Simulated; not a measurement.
# Sc2Si3Se: one candidate of a structure search, part 2 of 2

Where does this trial cell of Sc2Si3Se go when cell and atoms are let free?

DFT PBE, scalar-relativistic, plane waves, PAW.

## 4. Spin check on a coarse mesh

The input, input.yaml:

```yaml
crystal:
  lattice:
    - [5.2070202368, 0.0, 0.0]
    - [-2.6035101184, 4.5094118031, 0.0]
    - [0.0, 0.0, 4.8202951449]
  atoms:
    - { symbol: Sc, position: [0.3333333333, 0.6666666667, 0.0], spin: 1.0 }
    - { symbol: Sc, position: [0.6666666667, 0.3333333333, 0.0], spin: 1.0 }
    - { symbol: Si, position: [0.5, 0.0, 0.5] }
    - { symbol: Si, position: [0.5, 0.5, 0.5] }
    - { symbol: Si, position: [0.0, 0.5, 0.5] }
    - { symbol: Se, position: [0.0, 0.0, 0.0] }
basis:
  ecutwfc: 420
kpoints:
  mp_grid: { grid: [6, 6, 4] }
hamiltonian:
  xc: pbe
scf:
  occupations: { method: gaussian, width: 0.1 }
  lower_state_search: "off"
output:
  forces: true
  stress: true
  eigenvalues: true
  populations: true
magnetization:
  spin_polarized: true
```

On the command line:

```
$ dft run input.yaml --threads 1 --pin off --max-ram 2560MiB --backend cpu --events-out ev --progress --plain --runs-dir out
```

Output (excerpt; [...] marks lines left out):

```text
[...]
SCF converged after 21 iterations
Magnetization: 0.3858 μB (25.1929 up, 24.8071 down)
Absolute magnetization: 0.3870 μB (∫|ρ↑−ρ↓|, with the PAW one-centre terms)
Spin contamination: 0.0132 ħ² per cell (⟨S²⟩ above its minimum at these occupations)
Per-site moments (μB) at R_I (Å): [(0.01957860515117977, 1.1716911989560348), (0.019578605151179745, 1.1716911989560348), (0.0276618255170034, 1.0739479238413738), (0.0276618255170031, 1.0739479238413738), (0.02766182551700314, 1.0739479238413738), (0.14825013391830327, 1.2400882458509135)]
Free energy (F): -11650.128396 eV
[...]
E sigma→0 (E₀):  -11650.113755 eV
Entropy (-TS):   -0.029283 eV (-4.881 meV/atom)
Fermi energy:    9.575101 eV
[...]
--- Forces (eV/Å), atoms counted from 1 ---
  atom   1  Sc    -0.00000000     0.00000000     0.00000000
  atom   2  Sc     0.00000000    -0.00000000    -0.00000000
  atom   3  Si     0.00000000    -0.00000000     0.00000000
  atom   4  Si    -0.00000000     0.00000000     0.00000000
  atom   5  Si     0.00000000     0.00000000     0.00000000
  atom   6  Se     0.00000000     0.00000000     0.00000000
[...]
--- Stress (GPa, compression-positive) ---
        0.057797       0.000000      -0.000000
        0.000000       0.057797       0.000000
       -0.000000       0.000000       0.001275
  P = ⅓ Tr σ = 0.0390 GPa (0.390 kbar)
--- Band table (eV; the first three rows and the last of 42) ---
[...]
--- Löwdin populations: 6 sites ---
  site symbol       q [e]    m [muB]
     0     Sc     10.4325     0.0229
     1     Sc     10.4325     0.0229
     2     Si      4.2044     0.0458
     3     Si      4.2044     0.0458
     4     Si      4.2044     0.0458
     5     Se     16.2250     0.1960
  spilling = 0.005936 (of n_electrons = 50.000000)
```

Run time: 63 s. Hardware: 1 thread of AMD EPYC, shared host; peak memory 0.52 GiB.

Site by site:

| atom | moment in the atom's sphere (μB) | Löwdin electrons |
| --- | --- | --- |
| Sc1 | 0.02 | 10.43 |
| Sc2 | 0.02 | 10.43 |
| Si3 | 0.03 | 4.20 |
| Si4 | 0.03 | 4.20 |
| Si5 | 0.03 | 4.20 |
| Se6 | 0.15 | 16.23 |

The Löwdin counts miss 0.30 of the 50 electrons, which the atomic orbitals do not span, so they are no charges.

The same cell is solved with trial moments on Sc. The largest site moment that stays is 0.15 μB and the cell's total 0.39 μB. The workflow keeps spin only above 0.25 μB on a site, so the next run goes without spin, although a moment survived, so a magnetic state may lie a little lower.

## 5. Final relaxation

The end of the coarse run is made exact in the group found at a tolerance of 0.06 Å and reduced to its primitive cell.

The input, input.yaml:

```yaml
crystal:
  lattice:
    - [5.2070202368, 0.0, 0.0]
    - [-2.6035101184, 4.5094118031, 0.0]
    - [0.0, 0.0, 4.8202951449]
  atoms:
    - { symbol: Sc, position: [0.3333333333, 0.6666666667, 0.0] }
    - { symbol: Sc, position: [0.6666666667, 0.3333333333, 0.0] }
    - { symbol: Si, position: [0.5, 0.0, 0.5] }
    - { symbol: Si, position: [0.5, 0.5, 0.5] }
    - { symbol: Si, position: [0.0, 0.5, 0.5] }
    - { symbol: Se, position: [0.0, 0.0, 0.0] }
basis:
  ecutwfc: 420
kpoints:
  mp_grid: { grid: [12, 12, 8] }
hamiltonian:
  xc: pbe
scf:
  occupations: { method: gaussian, width: 0.1 }
output:
  forces: true
  stress: true
  eigenvalues: true
relax:
  adjacent_minimum: "off"
  f_tol: 0.01
  max_steps: 80
  cell: { stress_tol: 0.05 }
```

On the command line:

```
$ dft run input.yaml --threads 1 --pin off --max-ram 2560MiB --backend cpu --events-out ev --progress --plain --runs-dir out
```

Output (excerpt; [...] marks lines left out):

```text
Warning: RAYON_NUM_THREADS=1 ignored (pool sized by the plan → 1); use --threads N
[...]
[... 5 set-up lines as earlier in the session ...]
[...]
Crystal: 6 atoms, lattice volume = 113.183 Å³
Basis set: ecut = 420 eV, 2171 PW (Γ), exchange–correlation on 72×72×72 points (8 copies of the dense FFT grid, shifted against one another)
Bands: 31, of which v1, the nominal top of the filled ones, is band 25 counted from 1 (24 counted from 0)
[... 2 set-up lines as earlier in the session ...]
k-points: 95 of 1152
[...]
--- Band table (eV; the first three rows and the last of 95) ---
[...]
--- Relaxed structure (3 steps of the walk, 3 accepted, 1 SCFs on fresh bases) ---
  F+E_penalty+E_count = -11650.13024998 eV   max|allowed force component| = 7.999e-18 eV/Å   (the final SCF, on the basis selected at the relaxed cell)
  cell:  # Å, volume = 113.2017 Å³
    - [5.200793900416604, 2.7642303007131527e-34, -1.3121594396412532e-19]
    - [-2.600396950208302, 4.504019637607936, 6.560797198206194e-20]
    - [-1.2147054339309447e-19, -7.6767932283385644e-34, 4.8326237079739265]
  atoms:
    - { symbol: Sc, position: [0.3333333333333333, 0.6666666666666667, -6.349451269942076e-37] }
    - { symbol: Sc, position: [0.6666666666666666, 0.3333333333333333, 3.009265538105056e-36] }
    - { symbol: Si, position: [0.49999999999999994, 3.410797505239754e-35, 0.49999999999999994] }
    - { symbol: Si, position: [0.5, 0.5, 0.49999999999999994] }
    - { symbol: Si, position: [2.776725369264167e-17, 0.5, 0.49999999999999994] }
    - { symbol: Se, position: [-2.9683153501808977e-35, -1.7498874157317002e-35, 6.936563582024496e-38] }
```

It took 3.8 min on 1 thread of AMD EPYC, shared host; peak memory 0.63 GiB.

The steps of the relaxation:

| step | energy from step 1 (eV/cell) | largest force component (eV/Å) | pressure (GPa) | volume (Å³) |
| --- | --- | --- | --- | --- |
| 1 | 0.0000 | 0.0000 | 0.08 | 113.18 |
| 2 | -0.0002 | 0.0000 | -0.11 | 113.39 |
| 3 | -0.0003 | 0.0000 | 0.02 | 113.20 |
| 4 | -0.0003 | 0.0000 | 0.02 | 113.20 |

Step 1 is the start. Step 4 repeats the geometry before it on a plane-wave basis chosen anew for that cell, so its energy need not be comparable with the rows above.

|  | before | after | change |
| --- | --- | --- | --- |
| a (Å) | 5.207 | 5.201 | -0.1 % |
| b (Å) | 5.207 | 5.201 | -0.1 % |
| c (Å) | 4.820 | 4.833 | +0.3 % |
| volume (Å³/atom) | 18.86 | 18.87 | 0.0 % |
| shortest distance (Å) | 2.604 | 2.600 | -0.1 % |
| space group (0.01 Å) | P6/mmm | P6/mmm | same |

Forces and stress were held to the start's 24 operations: a distortion of lower symmetry was not tested.

## 6. Changed: preconditioner ldos

input.yaml, as its differences from that of step 5:

```diff
@@ -2,5 +2,5 @@
   lattice:
-    - [5.2070202368, 0.0, 0.0]
-    - [-2.6035101184, 4.5094118031, 0.0]
-    - [0.0, 0.0, 4.8202951449]
+    - [5.2007939004, 0.0, 0.0]
+    - [-2.6003969502, 4.5040196376, 0.0]
+    - [0.0, 0.0, 4.832623708]
   atoms:
@@ -20,10 +20,6 @@
   occupations: { method: gaussian, width: 0.1 }
+  mixing: { preconditioner: ldos }
 output:
   forces: true
+  eigenvalues: true
   stress: true
-  eigenvalues: true
-relax:
-  adjacent_minimum: "off"
-  f_tol: 0.01
-  max_steps: 80
-  cell: { stress_tol: 0.05 }
```

On the command line:

```
$ dft run input.yaml --threads 1 --pin off --max-ram 2560MiB --backend cpu --events-out ev --progress --plain --runs-dir out
```

Output (excerpt; [...] marks lines left out):

```text
Warning: RAYON_NUM_THREADS=1 ignored (pool sized by the plan → 1); use --threads N
[...]
[... 5 set-up lines as earlier in the session ...]
[...]
Crystal: 6 atoms, lattice volume = 113.202 Å³
Basis set: ecut = 420 eV, 2183 PW (Γ), exchange–correlation on 72×72×72 points (8 copies of the dense FFT grid, shifted against one another)
Bands: 31, of which v1, the nominal top of the filled ones, is band 25 counted from 1 (24 counted from 0)
[... 2 set-up lines as earlier in the session ...]
k-points: 95 of 1152
[...]
SCF iter   8: F=-11650.130250 eV  HF=-11650.130250 eV  |F-HF|=4.65e-9  |Δ(HF+E_count)|=   1.14e-7  Δρ=3.39e-6  dr2=2.07e-8  ethr=2.00e-10  ⟨swp⟩=7.1  Hψ=12199  notcnv=0
[...]
SCF converged after 8 iterations
Free energy (F): -11650.130250 eV
[...]
E sigma→0 (E₀):  -11650.115253 eV
Entropy (-TS):   -0.029995 eV (-4.999 meV/atom)
Fermi energy:    9.614701 eV
[...]
--- Forces (eV/Å), atoms counted from 1 ---
  atom   1  Sc     0.00000000    -0.00000000     0.00000000
  atom   2  Sc     0.00000000     0.00000000     0.00000000
  atom   3  Si     0.00000000     0.00000000     0.00000000
  atom   4  Si     0.00000000     0.00000000     0.00000000
  atom   5  Si     0.00000000     0.00000000     0.00000000
  atom   6  Se    -0.00000000    -0.00000000     0.00000000
[...]
--- Stress (GPa, compression-positive) ---
        0.022960      -0.000000       0.000000
       -0.000000       0.022960       0.000000
        0.000000       0.000000       0.004686
  P = ⅓ Tr σ = 0.0169 GPa (0.169 kbar)
--- Band table (eV; the first three rows and the last of 95) ---
[...]
```

It took 46 s on 1 thread of AMD EPYC, shared host; peak memory 0.58 GiB.

| run | ending | energy change | pressure (GPa) | gap (eV) | force (eV/Å) | cycles | time |
| --- | --- | --- | --- | --- | --- | --- | --- |
| step 5 | converged | 0 | 0.0 | 0.00 | 0.00 | - | 3.8 min |
| variant | converged | 0.0 meV/atom | 0.0 | 0.00 | 0.00 | 8 | 46 s |

Same state: the changed mixing leaves the energy within 0.5 meV/atom.

## 7. Outcome

What follows sums up all 2 parts. Changes of volume or cell count from the first structure of part 1.

| quantity | value |
| --- | --- |
| symmetry at the end (tolerance 0.05 Å) | space group P6/mmm (No. 191) |
| conventional cell | a = 5.201 Å, b = 5.201 Å, c = 4.833 Å, α = 90.00°, β = 90.00°, γ = 120.00° |
| volume | 18.87 Å³/atom |
| energy over the elements | -0.33 eV/atom |
| gap on the mesh | none (metal) |

**Reading.** The space group P6/mmm (No. 191) is kept, and the volume per atom grows by 1.0 % from the first guess. It lies below the elements, which doesn't yet make it stable: competing phases were not computed in this session. No finished test with a distortion of lower symmetry is shown, so the end may be a saddle point. Other magnetic orders were not searched.
